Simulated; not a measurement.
# Th3P4: field gradients as cell or settings change

More tests of how the quadrupolar parameters of Th3P4 respond to changes of cell, atoms or settings. The cell is an entry of the Crystallography Open Database (COD). Its positions were relaxed in an earlier run. Planned: a check of lower_state_search with ecutwfc; a check of xc with algorithm; a check of ecutrho_ratio with xc; z stretched by -3 %.

Method: DFT, r2SCAN, plane-wave PAW, default files, scalar-relativistic, as far as a step names no other.

1 further run of the same task is left out (it didn't finish).

## 1. The system as given

It takes space group I-43d (No. 220, cubic). Conventional cell: a = 8.617 Å, b = 8.617 Å, c = 8.617 Å, α = 90.00°, β = 90.00°, γ = 90.00°. Around Th (site symmetry -4) lie 8 P at 2.94 to 3.03 Å. P (site symmetry 3) is surrounded by 6 Th at 2.94 to 3.03 Å.

Structure file:

```
Th P
1.0
    -4.30850    4.30850    4.30850
     4.30850   -4.30850    4.30850
     4.30850    4.30850   -4.30850
Th P
6 8
Direct
  0.25000 0.62500 0.37500
  0.37500 0.25000 0.62500
  0.75000 0.87500 0.12500
  0.12500 0.75000 0.87500
  0.62500 0.37500 0.25000
  0.87500 0.12500 0.75000
  0.15657 0.15657 0.15657
  0.84343 0.50000 0.00000
  0.50000 0.00000 0.34343
  0.00000 0.84343 0.50000
  0.34343 0.50000 0.00000
  0.65657 0.65657 0.65657
  0.00000 0.34343 0.50000
  0.50000 0.00000 0.84343
```

The earlier run gave: gap on the mesh 0.49 eV, largest force 0.022 eV/Å, pressure 2.3 GPa.

Like atoms gathered into sites:

| site | atoms | first shell | V_zz (10²¹ V/m²) | η | C_Q (MHz) |
| --- | --- | --- | --- | --- | --- |
| Th | 1, 2, 3, 4, … | 8 P at 2.94–3.03 Å | 2.42 | 0.00 | – |
| P | 7, 8, 9, 10, … | 6 Th at 2.94–3.03 Å | -0.48 | 0.00 | – |

Conventions: |V_zz| ≥ |V_yy| ≥ |V_xx|, η = (V_xx − V_yy)/V_zz, C_Q = eQV_zz/h. Q values from Pyykkö, Mol. Phys. 116, 1328 (2018). A dash under C_Q marks elements without a common quadrupolar isotope.

## 2. A check on settings: scf.lower_state_search = off, basis.ecutwfc = 25.7 Ry

input.yaml

```yaml
crystal:
  lattice:
    - [-4.3085, 4.3085, 4.3085]
    - [4.3085, -4.3085, 4.3085]
    - [4.3085, 4.3085, -4.3085]
  atoms:
    - { symbol: Th, position: [0.25, 0.625, 0.375] }
    - { symbol: Th, position: [0.375, 0.25, 0.625] }
    - { symbol: Th, position: [0.75, 0.875, 0.125] }
    - { symbol: Th, position: [0.125, 0.75, 0.875] }
    - { symbol: Th, position: [0.625, 0.375, 0.25] }
    - { symbol: Th, position: [0.875, 0.125, 0.75] }
    - { symbol: P, position: [0.1565712402, 0.1565712402, 0.1565712402] }
    - { symbol: P, position: [0.8434287598, 0.5, 0.0] }
    - { symbol: P, position: [0.5, 0.0, 0.3434287598] }
    - { symbol: P, position: [0.0, 0.8434287598, 0.5] }
    - { symbol: P, position: [0.3434287598, 0.5, 0.0] }
    - { symbol: P, position: [0.6565712402, 0.6565712402, 0.6565712402] }
    - { symbol: P, position: [0.0, 0.3434287598, 0.5] }
    - { symbol: P, position: [0.5, 0.0, 0.8434287598] }
kpoints:
  mp_grid: { grid: [4, 4, 4] }
scf:
  occupations: { method: fermi_dirac, width: 0.02 }
  lower_state_search: "off"
hamiltonian:
  xc: r2scan
  pseudopotentials: { kind: paw }
output:
  forces: true
  stress: true
  populations: true
  efg: { contact_densities: true }
basis:
  ecutwfc: "25.7 Ry"
```

Command:

```bash
> dft run input.yaml --threads 1 --pin off --max-ram 3072MiB --backend cpu --events-out ev --progress --plain --runs-dir out
```

Log:

```text
Warning: basis.ecutwfc = 349.6663132609458 eV is below the records' recommended 500 eV, and the density's cutoff is lower with it unless basis.ecutrho_ratio is high enough to keep the records' density cutoff: compare with a run at a higher cutoff
Warning: RAYON_NUM_THREADS=1 ignored (pool sized by the plan → 1); use --threads N
Th: projections on atomic orbitals take those of the free atom [Xe 4f14 5d10] 5f0 6s2 6p6 6d2 7s2, of charge +0.00 (hamiltonian.pseudopotentials.projection_atoms); the dataset's partial waves leave at most 9.8e-5 of an orbital's norm unspanned inside its sphere
Th: output.efg is read without spin–orbit coupling, which moves field gradients at and beside such atoms by some per cent and up to a factor of two; PAW files take it under magnetization.noncollinear and magnetization.spin_orbit
Engine: dft, x86_64-unknown-linux-gnu
Pseudopotentials: kind: paw
Pseudopotential: Th, paw, valence charge 12, recommended cutoff 500 eV (meta_gga), Th.paw
Pseudopotential: P, paw, valence charge 5, recommended cutoff 500 eV (meta_gga), P.paw
Functional definition: r2SCAN
  parameter k0 = 0.174
  parameter k1 = 0.065
  parameter a1 = 4.9479
  exchange = r2scan_x(k0 = k0, k1 = k1, a1 = a1)
  correlation = r2scan_c
Crystal: 14 atoms, lattice volume = 319.918 Å³
Basis set: ecut = 349.6663132609458 eV, 4753 PW (Γ), exchange–correlation on 192×192×192 points (64 copies of the dense FFT grid, shifted against one another)
Bands: 70, of which v1, the nominal top of the filled ones, is band 56 counted from 1 (55 counted from 0)
Symmetry: 24 space group operations
Space group: I-43d (ITA 220), of the structure as read, at distance tolerance 6.8e-5 Å
k-points: 8 of 64 (time reversal used)
Non-local potential: Th, projectors of the file, l = 0: 3, l = 1: 2, l = 2: 2, l = 3: 3
Non-local potential: P, projectors of the file, l = 0: 2, l = 1: 2, l = 2: 2
PAW form: soft (Blöchl's): semilocal exchange-correlation on the pseudo side does not see the compensation charge
PAW frozen core: Th, regenerated for the run's functional (the file was generated under x = pbe(κ = 0.804, μ = 0.2195149727645171), c = pbe(β = 0.06672455060314922))
PAW frozen core: P, regenerated for the run's functional (the file was generated under x = pbe(κ = 0.804, μ = 0.2195149727645171), c = pbe(β = 0.06672455060314922))
PAW one-centre angular grid: Th, 974 points (default); XC on 160 Gauss nodes
PAW one-centre angular grid: P, 302 points (default); XC on 160 Gauss nodes
Initial density: superposition of atomic densities (neutral atoms: chi_scale 0, normalization atom), corrected by the library's trained network
Initial wavefunctions: pseudopotential atomic-orbital guess
Functional: x = r2scan, c = r2scan; τ floored in thin density (d = 2e-4 eV/Å³)
SCF iter   1: F=-85563.014992 eV  HF=-85562.883394 eV  |F-HF|=1.32e-1  |Δ(HF+E_count)|=         —  Δρ=1.04e-2  dr2=5.60e-1  dr2_τ=9.90e-2  ethr=1.77e-3  ⟨swp⟩=9.0  Hψ=3016  notcnv=0  defer=1
preconditioner: auto → Resta (q_TF=auto, 2.290 Å⁻¹)  ε∞=4.5  [insulator: Δε(μ)=0.454 eV  Ē_g=11.146 eV  σ=0.020 eV  W_gap=1.00  n_scr=54 (ndim 8)  ℏωp=20.8 eV  f_vac=0.000  D(μ)=0.00/eV (n_scr^D=0)  ε∞_Penn≈4.5]
SCF iter   2: F=-85563.299625 eV  HF=-85563.305047 eV  |F-HF|=5.42e-3  |Δ(HF+E_count)|=   4.22e-1  Δρ=5.36e-3  dr2=8.66e-2  dr2_τ=5.78e-3  ethr=5.00e-4  ⟨swp⟩=4.0  Hψ=1209  notcnv=0  defer=65
SCF iter   3: F=-85563.332210 eV  HF=-85563.328056 eV  |F-HF|=4.15e-3  |Δ(HF+E_count)|=   2.30e-2  Δρ=1.80e-3  dr2=5.50e-3  dr2_τ=2.02e-4  ethr=7.73e-5  ⟨swp⟩=5.0  Hψ=1181  notcnv=0  defer=65
SCF iter   4: F=-85563.332936 eV  HF=-85563.333151 eV  |F-HF|=2.15e-4  |Δ(HF+E_count)|=   5.10e-3  Δρ=5.05e-4  dr2=1.12e-3  dr2_τ=3.36e-5  ethr=4.91e-6  ⟨swp⟩=2.5  Hψ=955  notcnv=0  defer=65
SCF iter   5: F=-85563.333317 eV  HF=-85563.333313 eV  |F-HF|=4.30e-6  |Δ(HF+E_count)|=   1.61e-4  Δρ=1.32e-4  dr2=7.71e-5  dr2_τ=2.03e-6  ethr=9.99e-7  ⟨swp⟩=2.2  Hψ=788  notcnv=0  defer=65
SCF iter   6: F=-85563.333147 eV  HF=-85563.333147 eV  |F-HF|=5.12e-7  |Δ(HF+E_count)|=   1.66e-4  Δρ=1.46e-5  dr2=3.57e-7  dr2_τ=1.32e-8  ethr=6.88e-8  ⟨swp⟩=2.0  Hψ=816  notcnv=0  defer=65
SCF iter   7: F=-85563.333147 eV  HF=-85563.333147 eV  |F-HF|=2.69e-8  |Δ(HF+E_count)|=   7.00e-7  Δρ=4.46e-6  dr2=9.70e-8  dr2_τ=2.97e-9  ethr=8.93e-11  ⟨swp⟩=24.2  Hψ=3759  notcnv=0
SCF 1 converged in 7 iterations: F = -85563.333147 eV  dr2 = 9.70e-8
SCF converged after 7 iterations
Free energy (F): -85563.333147 eV
Harris-Foulkes:  -85563.333147 eV  (|F-HF|=2.69e-8)
Internal energy: -85563.333147 eV  (E = F + TS)
E sigma→0 (E₀):  -85563.333147 eV
Entropy (-TS):   -0.000000 eV (-0.000 meV/atom)
Fermi energy:    12.841264 eV
--- Per-component energies (eV) ---
  E_band       = 36.189967
  E_kinetic    = 1924.218270
  E_local      = -2297.454344  (includes V_loc(G=0)·N_el)
  E_nonlocal   = 1207.533906
  E_hartree    = 572.044158
  E_xc         = -2715.335090
  E_vxc        = -1704.407735  (∫ρ·V_xc dr)
  E_paw        = -77057.429665  (= ΣΔE_a)
  E_vpaw       = -318.292149  (= ΣTr[D̂ρ^β])
  E_aug_tail   = 0.000032  (compensation charges beyond the density's cutoff)
  E_vtau       = 80.505822  (kinetic-family band-sum trace: ∫τ·v_τ [+ j·A + Jᵃ·Aᵃ] dr)
  E_ewald      = -7197.070471
  E_core_change = 0.160058  (= ΣΔE_core)
  E_smearing   = -0.000000  (= −TS)
  E_closure    = 0.000000  (closes the sum)
  Σ components = -85563.333147   (vs F -85563.333147, Δ=0.00e0)
--- Forces (eV/Å), atoms counted from 1 ---
  atom   1  Th     0.00000000     0.00000000    -0.00000000
  atom   2  Th     0.00000000     0.00000000     0.00000000
  atom   3  Th     0.00000000     0.00000000    -0.00000000
  atom   4  Th    -0.00000000     0.00000000    -0.00000000
  atom   5  Th     0.00000000    -0.00000000    -0.00000000
  atom   6  Th     0.00000000     0.00000000     0.00000000
  atom   7  P      0.01276703     0.01276703     0.01276703
  atom   8  P      0.01276703    -0.01276703    -0.01276703
  atom   9  P     -0.01276703    -0.01276703     0.01276703
  atom  10  P     -0.01276703     0.01276703    -0.01276703
  atom  11  P      0.01276703    -0.01276703    -0.01276703
  atom  12  P      0.01276703     0.01276703     0.01276703
  atom  13  P     -0.01276703     0.01276703    -0.01276703
  atom  14  P     -0.01276703    -0.01276703     0.01276703
  max |Σ_I F_I| component: 1.11e-16 eV/Å
--- Stress (GPa, compression-positive) ---
        2.312043       0.000000       0.000000
       -0.000000       2.312043       0.000000
        0.000000       0.000000       2.312043
  P = ⅓ Tr σ = 2.3120 GPa (23.120 kbar)
--- PAW observables at the nuclei: V_zz in 10²¹ V/m², potentials from the cell's mean, atoms counted from 1 ---
  atom   1  Th V_zz =    +2.428400   η = 0.0000   by run symmetry: allowed
            electrostatic potential = -20417.522116 V   contact ρ = 31061877.547449 e/Å³
  atom   2  Th V_zz =    +2.428400   η = 0.0000   by run symmetry: allowed
            electrostatic potential = -20417.522116 V   contact ρ = 31061877.547449 e/Å³
  atom   3  Th V_zz =    +2.428400   η = 0.0000   by run symmetry: allowed
            electrostatic potential = -20417.522116 V   contact ρ = 31061877.547449 e/Å³
  atom   4  Th V_zz =    +2.428400   η = 0.0000   by run symmetry: allowed
            electrostatic potential = -20417.522116 V   contact ρ = 31061877.547449 e/Å³
  atom   5  Th V_zz =    +2.428400   η = 0.0000   by run symmetry: allowed
            electrostatic potential = -20417.522116 V   contact ρ = 31061877.547449 e/Å³
  atom   6  Th V_zz =    +2.428400   η = 0.0000   by run symmetry: allowed
            electrostatic potential = -20417.522116 V   contact ρ = 31061877.547449 e/Å³
  atom   7  P  V_zz =    -0.472990   η = 0.0000   by run symmetry: allowed
            electrostatic potential = -1503.039340 V   contact ρ = 15994.541381 e/Å³
  atom   8  P  V_zz =    -0.472990   η = 0.0000   by run symmetry: allowed
            electrostatic potential = -1503.039340 V   contact ρ = 15994.541381 e/Å³
  atom   9  P  V_zz =    -0.472990   η = 0.0000   by run symmetry: allowed
            electrostatic potential = -1503.039340 V   contact ρ = 15994.541381 e/Å³
  atom  10  P  V_zz =    -0.472990   η = 0.0000   by run symmetry: allowed
            electrostatic potential = -1503.039340 V   contact ρ = 15994.541381 e/Å³
  atom  11  P  V_zz =    -0.472990   η = 0.0000   by run symmetry: allowed
            electrostatic potential = -1503.039340 V   contact ρ = 15994.541381 e/Å³
  atom  12  P  V_zz =    -0.472990   η = 0.0000   by run symmetry: allowed
            electrostatic potential = -1503.039340 V   contact ρ = 15994.541381 e/Å³
  atom  13  P  V_zz =    -0.472990   η = 0.0000   by run symmetry: allowed
            electrostatic potential = -1503.039340 V   contact ρ = 15994.541381 e/Å³
  atom  14  P  V_zz =    -0.472990   η = 0.0000   by run symmetry: allowed
            electrostatic potential = -1503.039340 V   contact ρ = 15994.541381 e/Å³
--- Band table (eV; the first three rows and the last of 8) ---
  k-point 0: bands = ["-27.4562", "-27.4110", "-27.4110", "-27.4110", "-27.3946", "-27.3946", "-5.6328", "-5.6328", "-5.6328", "-5.4921", "-5.4921", "-5.4921", "-5.4881", "-5.0788", "-5.0788", "-5.0788", "-4.9815", "-4.9815", "-4.8156", "-4.8156", "-4.8156", "-4.7840", "-4.7840", "-4.7840", "1.1774", "2.3462", "3.5101", "3.5101", "3.5101", "3.7329", "3.7329", "3.7329", "8.3101", "8.3101", "8.3101", "8.5357", "8.5357", "8.7733", "8.7733", "9.9546", "10.1355", "10.1355", "10.1355", "10.4593", "11.4071", "11.4071", "11.4071", "11.6417", "11.6417", "11.6417", "11.9202", "11.9202", "11.9202", "12.4653", "12.4653", "12.4653", "13.0665", "13.0665", "13.5930", "13.5930", "13.5930", "14.4860", "14.8084", "14.8084", "14.8084", "15.3328", "15.3328", "15.3328", "15.4037", "15.4037"]
  k-point 1: bands = ["-27.4487", "-27.4155", "-27.4117", "-27.4115", "-27.3961", "-27.3948", "-5.6718", "-5.6642", "-5.5842", "-5.5702", "-5.3965", "-5.3639", "-5.3023", "-5.2087", "-5.1236", "-5.0667", "-5.0077", "-4.9379", "-4.8740", "-4.8705", "-4.8667", "-4.8166", "-4.7937", "-4.7904", "1.5943", "2.4413", "3.3100", "3.3571", "3.4060", "3.5419", "3.5608", "3.6744", "8.0510", "8.2624", "8.7774", "8.7903", "9.0650", "9.1600", "9.4641", "9.8762", "9.9461", "10.0233", "10.1790", "10.5198", "10.9125", "11.1081", "11.2049", "11.2423", "11.4982", "11.5318", "11.6012", "11.7249", "11.9604", "11.9691", "12.0819", "12.5535", "13.4797", "13.6722", "13.7962", "13.8052", "13.8977", "14.4861", "14.7468", "14.8382", "14.9218", "15.0819", "15.2593", "15.2816", "15.3408", "15.4471"]
  k-point 2: bands = ["-27.4311", "-27.4311", "-27.4123", "-27.4123", "-27.3959", "-27.3959", "-5.6803", "-5.6803", "-5.4811", "-5.4811", "-5.3834", "-5.3834", "-5.1948", "-5.1948", "-5.1640", "-5.1640", "-5.0033", "-5.0033", "-4.9254", "-4.9254", "-4.8624", "-4.8624", "-4.7819", "-4.7819", "2.4750", "2.4750", "2.8780", "2.8780", "3.3088", "3.3088", "3.6003", "3.6003", "8.3590", "8.3590", "8.9653", "8.9653", "9.6236", "9.6236", "9.7882", "9.7882", "10.0612", "10.0612", "10.3443", "10.3443", "10.5023", "10.5023", "11.1218", "11.1218", "11.2016", "11.2016", "11.4802", "11.4802", "11.5604", "11.5604", "12.3010", "12.3010", "13.8251", "13.8251", "14.3646", "14.3646", "14.4300", "14.4300", "14.8310", "14.8310", "14.9445", "14.9445", "15.1261", "15.1261", "15.5053", "15.5053"]
  k-point 7: bands = ["-27.4131", "-27.4131", "-27.4131", "-27.4131", "-27.4131", "-27.4131", "-5.4745", "-5.4745", "-5.4745", "-5.4745", "-5.4745", "-5.4745", "-5.3135", "-5.3135", "-4.9757", "-4.9757", "-4.9757", "-4.9757", "-4.9398", "-4.9398", "-4.9398", "-4.9398", "-4.9398", "-4.9398", "2.8886", "2.8886", "2.8886", "2.8886", "2.8886", "2.8886", "3.7632", "3.7632", "8.8297", "8.8297", "8.8297", "8.8297", "8.8297", "8.8297", "9.5047", "9.5047", "9.5047", "9.5047", "9.5047", "9.5047", "11.1980", "11.1980", "11.1980", "11.1980", "11.1980", "11.1980", "11.6658", "11.6658", "12.5503", "12.5503", "12.5503", "12.5503", "14.5165", "14.5165", "14.5165", "14.5165", "14.5165", "14.5165", "15.1991", "15.1991", "15.2093", "15.2093", "15.2093", "15.2093", "15.2093", "15.2093"]
--- Löwdin populations: 14 sites ---
  site symbol       q [e]
     0     Th     11.6434
     1     Th     11.6434
     2     Th     11.6434
     3     Th     11.6434
     4     Th     11.6434
     5     Th     11.6434
     6      P      5.2214
     7      P      5.2214
     8      P      5.2214
     9      P      5.2214
    10      P      5.2214
    11      P      5.2214
    12      P      5.2214
    13      P      5.2214
  spilling = 0.003290 (of n_electrons = 112.000000)
```

Wall time 23 s (1 thread of an x86-64 CPU, shared host); peak memory 1.1 GiB.

The run ends with gap on the mesh 0.49 eV, largest force 0.022 eV/Å, pressure 2.3 GPa.

Against step 1 (V_zz in 10²¹ V/m²):

| site | atoms | V_zz, r2SCAN relaxed | V_zz, new settings | η, r2SCAN relaxed | η, new settings |
| --- | --- | --- | --- | --- | --- |
| Th | 1, 2, 3, … | 2.42 | 2.43 | 0.00 | 0.00 |
| P | 7, 8, 9, … | -0.48 | -0.47 | 0.00 | 0.00 |

The sizes of the gradients above 0.15 moved by 0.5 % at P (-0.475 to -0.473). The free energy moved by +6.1 meV/atom. 

(Continued in part 2 of 4.)
